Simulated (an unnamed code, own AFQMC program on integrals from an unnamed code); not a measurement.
# GeH₂O (singlet): quantum Monte Carlo beside coupled cluster at scale of all distances = 2.431, cc-pVDZ, part 2 of 2

unnamed code, Gaussian basis, and an in-house AFQMC program on its integrals; all values are calculated; cc-pVDZ, frozen cores. The steps go on from the part before.

## Step 9: Phaseless AFQMC, CISD trial on RHF

It reads the integrals that the CCSD(T) run on this determinant wrote.

Started as:

```console
$ afqmc ham --method phaseless --trial cisd --walkers 60 --populations 1 --least-time 40 --time-step 0.005 --steps-per-block 50 --equilibration-blocks 40 --max-blocks 300 --target-error 0.00084 --factor-cut 1e-05 --seed 6729 --release-times 0.24,0.51,0.99,1.62,2.4 --release-step 0.03 --release-every 4 --taylor-order 6
```

The program printed:

```text
orbitals 36  electrons 6 6  factors 193 of 549
reference energy -2150.73568792 Eh
CCSD correlation -0.42440045 Eh in 36 cycles, weight of the determinant in the CISD state 0.3611
energy of the start -2151.160089 Eh
 block  time / (1/Eh)  mean weight  energy / Eh
     1     0.250  1.0003  -2151.143595
     2     0.500  1.0009  -2151.141439
     3     0.750  0.9985  -2151.146466
     4     1.000  0.9998  -2151.151028
     5     1.250  0.9999  -2151.141027
     6     1.500  1.0009  -2151.144003
     7     1.750  1.0000  -2151.136007
     8     2.000  0.9999  -2151.147183
     9     2.250  0.9978  -2151.144091
    10     2.500  1.0002  -2151.144692
    17     4.250  1.0000  -2151.151879
    25     6.250  1.0035  -2151.151397
    33     8.250  0.9983  -2151.160274
    41    10.250  0.9976  -2151.125339
    49    12.250  1.0016  -2151.086288
    57    14.250  1.0023  -2151.130197
    65    16.250  1.0031  -2151.126407
    73    18.250  0.9985  -2151.120794
    81    20.250  0.9987  -2151.123289
    89    22.250  1.0007  -2151.159732
    97    24.250  0.9964  -2151.112374
   105    26.250  1.0027  -2151.158853
   113    28.250  0.9973  -2151.129827
   121    30.250  1.0001  -2151.148580
   129    32.250  1.0036  -2151.150289
   137    34.250  1.0010  -2151.151025
   145    36.250  1.0034  -2151.125125
   153    38.250  1.0021  -2151.110837
   161    40.250  0.9984  -2151.123124
   169    42.250  0.9985  -2151.189014
   177    44.250  1.0023  -2151.147444
   185    46.250  1.0011  -2151.164096
   193    48.250  1.0021  -2151.125293
   201    50.250  0.9977  -2151.077977
   209    52.250  0.9986  -2151.142997
   217    54.250  0.9966  -2151.160486
   225    56.250  1.0008  -2151.111239
   233    58.250  1.0027  -2151.119016
   241    60.250  1.0020  -2151.159530
   249    62.250  0.9999  -2151.121401
   257    64.250  0.9931  -2151.160114
   265    66.250  0.9964  -2151.136246
   273    68.250  1.0048  -2151.123388
   281    70.250  0.9980  -2151.096377
   289    72.250  0.9989  -2151.109288
   297    74.250  1.0028  -2151.078063
   305    76.250  0.9982  -2151.140120
   313    78.250  1.0043  -2151.158504
   321    80.250  0.9973  -2151.168273
   329    82.250  1.0011  -2151.131278
   337    84.250  1.0007  -2151.163277
blocks merged  error / Eh  count
     1  0.001476  300
     2  0.001787  150
     4  0.002096  75
     8  0.002323  37
    16  0.002396  18
    32  0.002915  9
released: time / (1/Eh)  energy / Eh  error  mean overlap
  0.24  -2151.142336  0.003728  1.0061
  0.51  -2151.151692  0.006040  1.0113
  0.99  -2151.148928  0.007282  1.0201
  1.62  -2151.159846  0.011001  0.9624
  2.40  -2151.160374  0.016762  0.9838
energy -2151.140071 +/- 0.002396 Eh
```

Hardware: 1 thread of Intel Xeon Platinum 8488C (Sapphire Rapids), shared host.

Energy -58535.5033 ± 0.0652 eV. Caveats: constraint bias not in the error; error above the target; lower state; other roots.

## Step 10: UHF

Input file in.yaml:

```yaml
crystal:
  periodic: [false, false, false]
  atoms:
    - {symbol: Ge, position_ang: [0.000000, 0.000000, 0.654409]}
    - {symbol: O, position_ang: [0.000000, 0.000000, -3.313664]}
    - {symbol: H, position_ang: [0.000000, 3.127737, 2.718607]}
    - {symbol: H, position_ang: [0.000000, -3.127737, 2.718607]}
basis:
  gaussian: {orbitals: cc-pVDZ}
magnetization: {spin_polarized: true, initial_magnetization: 0}
hamiltonian: {xc: hf}
output: {orbitals: {seedname: orbitals}}
```

Started as:

```console
$ dft run in.yaml --threads 1 --pin off --events-out ev --progress --plain --max-ram 1382MiB
```

The program printed (excerpt; [...] marks lines left out):

```text
Functional definition: HF
  name "HF"
  cite "Fock, Z. Phys. 61, 126 (1930) doi:10.1007/BF01340294"
  parent pbe
[...]
549 factors; integrals over basis functions are off by at most 2.2e-4 eV
[...]
mean field -58533.97766726 eV, -2151.0840035168 hartree, gradient 3.1e-6 eV, S^2 2.995870; 18 other end points of the search recorded, 0 dependent functions left out
reference -58533.97766726 eV, -2151.0840035168 hartree; 21, 21 occupied and 30, 30 virtual orbitals, 549 factors
Total energy: -58533.97766726 eV, -2151.0840035168 hartree
```

Run time: 15 s. Hardware: 1 thread of Intel Xeon Platinum 8488C (Sapphire Rapids), shared host.

From the report: ⟨S²⟩ of the determinant 2.996 (pure singlet: 0.00). The determinant is far from a pure spin state, so its energy mixes those of several spin states (harmless only where they are near-degenerate, as at dissociation).

## Step 11: CCSD(T) on UHF

Edit in.yaml of step 10 so:

```diff
@@ -10,3 +10,2 @@
 magnetization: {spin_polarized: true, initial_magnetization: 0}
-hamiltonian: {xc: hf}
-output: {orbitals: {seedname: orbitals}}
+correlation: {method: ccsd_t, electrons: outside_noble_gas, hamiltonian_folder: ham}
```

Launched as before.

The program printed (excerpt; [...] marks lines left out):

```text
Functional definition: HF
  name "HF"
  cite "Fock, Z. Phys. 61, 126 (1930) doi:10.1007/BF01340294"
  parent pbe
[...]
549 factors; integrals over basis functions are off by at most 2.2e-4 eV
[...]
mean field -58533.97766726 eV, -2151.0840035168 hartree, gradient 3.1e-6 eV, S^2 2.995870; 85 other end points of the search recorded, 0 dependent functions left out
determinant -58533.97766726 eV, -2151.0840035168 hartree, with singles and doubles -58538.71998878 eV, -2151.2582806180 hartree
determinant -58533.95208914 eV, -2151.0830635383 hartree, with singles and doubles -58538.69414485 eV, -2151.2573308712 hartree
determinant -58533.94257243 eV, -2151.0827138054 hartree, with singles and doubles -58538.68430901 eV, -2151.2569694108 hartree
determinant -58533.92447484 eV, -2151.0820487315 hartree, with singles and doubles -58538.67142211 eV, -2151.2564958260 hartree
[...]
determinant -58533.48367981 eV, -2151.0658498128 hartree, with singles and doubles -58538.26974634 eV, -2151.2417345136 hartree
determinant -58533.48266737 eV, -2151.0658126062 hartree, with singles and doubles -58538.27236266 eV, -2151.2418306616 hartree
determinant -58533.48250549 eV, -2151.0658066572 hartree, with singles and doubles -58538.26852372 eV, -2151.2416895833 hartree
15 core orbitals not correlated: weight in the atoms' cores, before any rotation towards them, 1.000 or more for the frozen orbitals, at most 0.000 for the correlated occupied ones
reference -58533.97766726 eV, -2151.0840035168 hartree; 6, 6 occupied and 30, 30 virtual orbitals, 549 factors
second order -3.88874229 eV of doubles, -0.00000000 eV of singles
cycle   1  -4.74442873 eV  change   -9.8e-7 eV  update   9.0e-6
perturbative correction -0.04312754 eV, -0.0015849080 hartree
WARN: the results are in doubt because among natural orbitals the method converges to other amplitudes
Total energy: -58538.76522353 eV, -2151.2599429647 hartree
In doubt: among natural orbitals the method converges to other amplitudes
```

Wall time 3.1 min (1 thread of Intel Xeon Platinum 8488C (Sapphire Rapids), shared host).

From the report: ⟨S²⟩ of the determinant 2.996 (pure singlet: 0.00); correlation -4.7876 eV; T1 0.008; largest double amplitude 0.08. The determinant is far from a pure spin state, so its energy mixes those of several spin states (harmless only where they are near-degenerate, as at dissociation). Mind the lines of doubt at the end of the log.

This run also writes the integrals to the folder ham.

## Step 12: Phaseless AFQMC, CISD trial on UHF

It reads the integrals that the CCSD(T) run on this determinant wrote.

Started as:

```console
$ afqmc ham --method phaseless --trial cisd --walkers 60 --populations 1 --least-time 40 --time-step 0.005 --steps-per-block 50 --equilibration-blocks 40 --max-blocks 300 --target-error 0.00084 --factor-cut 1e-05 --start spin_pure --seed 6729 --release-times 0.24,0.51,0.99,1.62,2.4 --release-step 0.03 --release-every 4 --taylor-order 6
```

The program printed:

```text
orbitals 36  electrons 6 6  factors 193 of 549
reference energy -2151.08400352 Eh
CCSD correlation -0.17435452 Eh in 49 cycles, weight of the determinant in the CISD state 0.9177
energy of the start -2151.247768 Eh
 block  time / (1/Eh)  mean weight  energy / Eh
     1     0.250  0.9987  -2151.253438
     2     0.500  1.0016  -2151.255829
     3     0.750  0.9986  -2151.260356
     4     1.000  0.9997  -2151.256485
     5     1.250  1.0009  -2151.257005
     6     1.500  0.9994  -2151.262921
     7     1.750  0.9992  -2151.258175
     8     2.000  1.0018  -2151.258604
     9     2.250  0.9982  -2151.259965
    10     2.500  0.9998  -2151.261718
    11     2.750  0.9983  -2151.263022
    16     4.000  0.9996  -2151.261945
    21     5.250  0.9990  -2151.261588
    26     6.500  0.9986  -2151.259283
    31     7.750  1.0004  -2151.266491
    36     9.000  1.0000  -2151.258321
    41    10.250  1.0004  -2151.260657
    46    11.500  0.9963  -2151.263200
    51    12.750  0.9988  -2151.258158
    56    14.000  0.9994  -2151.262410
    61    15.250  0.9994  -2151.260552
    66    16.500  1.0021  -2151.261622
    71    17.750  0.9992  -2151.257930
    76    19.000  1.0043  -2151.260051
    81    20.250  0.9917  -2151.264471
    86    21.500  1.0004  -2151.260712
    91    22.750  1.0015  -2151.259835
    96    24.000  1.0051  -2151.263404
   101    25.250  0.9886  -2151.258398
   106    26.500  1.0014  -2151.260616
   111    27.750  1.0016  -2151.259634
   116    29.000  1.0048  -2151.258654
   121    30.250  1.0019  -2151.259841
   126    31.500  0.9960  -2151.258470
   131    32.750  1.0006  -2151.256577
   136    34.000  0.9968  -2151.258967
   141    35.250  1.0021  -2151.260556
   146    36.500  0.9980  -2151.257766
   151    37.750  0.9981  -2151.257510
   156    39.000  1.0001  -2151.262286
   161    40.250  0.9980  -2151.259466
   166    41.500  0.9998  -2151.261387
   171    42.750  0.9995  -2151.259023
   176    44.000  1.0044  -2151.261245
   181    45.250  1.0010  -2151.256900
   186    46.500  1.0033  -2151.260579
   191    47.750  0.9930  -2151.260344
   196    49.000  0.9978  -2151.261786
blocks merged  error / Eh  count
     1  0.000228  160
     2  0.000253  80
     4  0.000292  40
     8  0.000305  20
    16  0.000345  10
released: time / (1/Eh)  energy / Eh  error  mean overlap
  0.24  -2151.260603  0.000373  1.0085
  0.51  -2151.261644  0.000450  1.0211
  0.99  -2151.261773  0.000506  1.0044
  1.62  -2151.261504  0.000897  0.9906
  2.40  -2151.262493  0.001126  0.9715
energy -2151.260584 +/- 0.000305 Eh
```

Energy -58538.7827 ± 0.0083 eV. Caveats: constraint bias not in the error; other amplitudes.

## Step 13: AFQMC on the ladder

On the RHF determinant, counted from CCSD(T) (a yardstick, not exact):

| level | energy (eV) | from CCSD(T) (kcal/mol) | statistical error (kcal/mol) |
| --- | --- | --- | --- |
| HF | -58524.4995 | +292.51 |  |
| MP2 | -58532.2010 | +114.91 |  |
| CCSD | -58536.0481 | +26.19 |  |
| CCSD(T) | -58537.1839 | 0.00 |  |
| Phaseless AFQMC, CISD trial, step 0.005, 60 walkers | -58535.5033 | +38.75 | 1.50 |

On the UHF determinant, counted from CCSD(T) (a yardstick, not exact):

| level | energy (eV) | from CCSD(T) (kcal/mol) | statistical error (kcal/mol) |
| --- | --- | --- | --- |
| HF | -58533.9777 | +110.40 |  |
| MP2 | -58537.8664 | +20.73 |  |
| CCSD | -58538.7221 | +0.99 |  |
| CCSD(T) | -58538.7652 | 0.00 |  |
| Phaseless AFQMC, CISD trial, step 0.005, 60 walkers | -58538.7827 | -0.40 | 0.19 |

The functionals' totals stand on their own zeros and serve differences with other points: PBE -58574.347 eV; r2SCAN -58583.794 eV; PBE0 -58575.963 eV; B3LYP -58586.585 eV; wB97M-V -58581.123 eV; B2PLYP -58572.268 eV.

## Step 14: Results

This closing draws on all 2 parts.

```
                                       quantity                   value
Phaseless AFQMC, CISD trial on RHF from CCSD(T)  +38.75 ± 1.50 kcal/mol
Phaseless AFQMC, CISD trial on UHF from CCSD(T)   -0.40 ± 0.19 kcal/mol
```

**Reading.** On RHF the phaseless walk with the CISD trial lies +38.75 kcal/mol from CCSD(T), 26 times its error bar. On UHF the phaseless walk with the CISD trial lies -0.40 kcal/mol from CCSD(T), within three error bars. Error bars are statistical and leave out the constraint, the time step and what remains of the start.
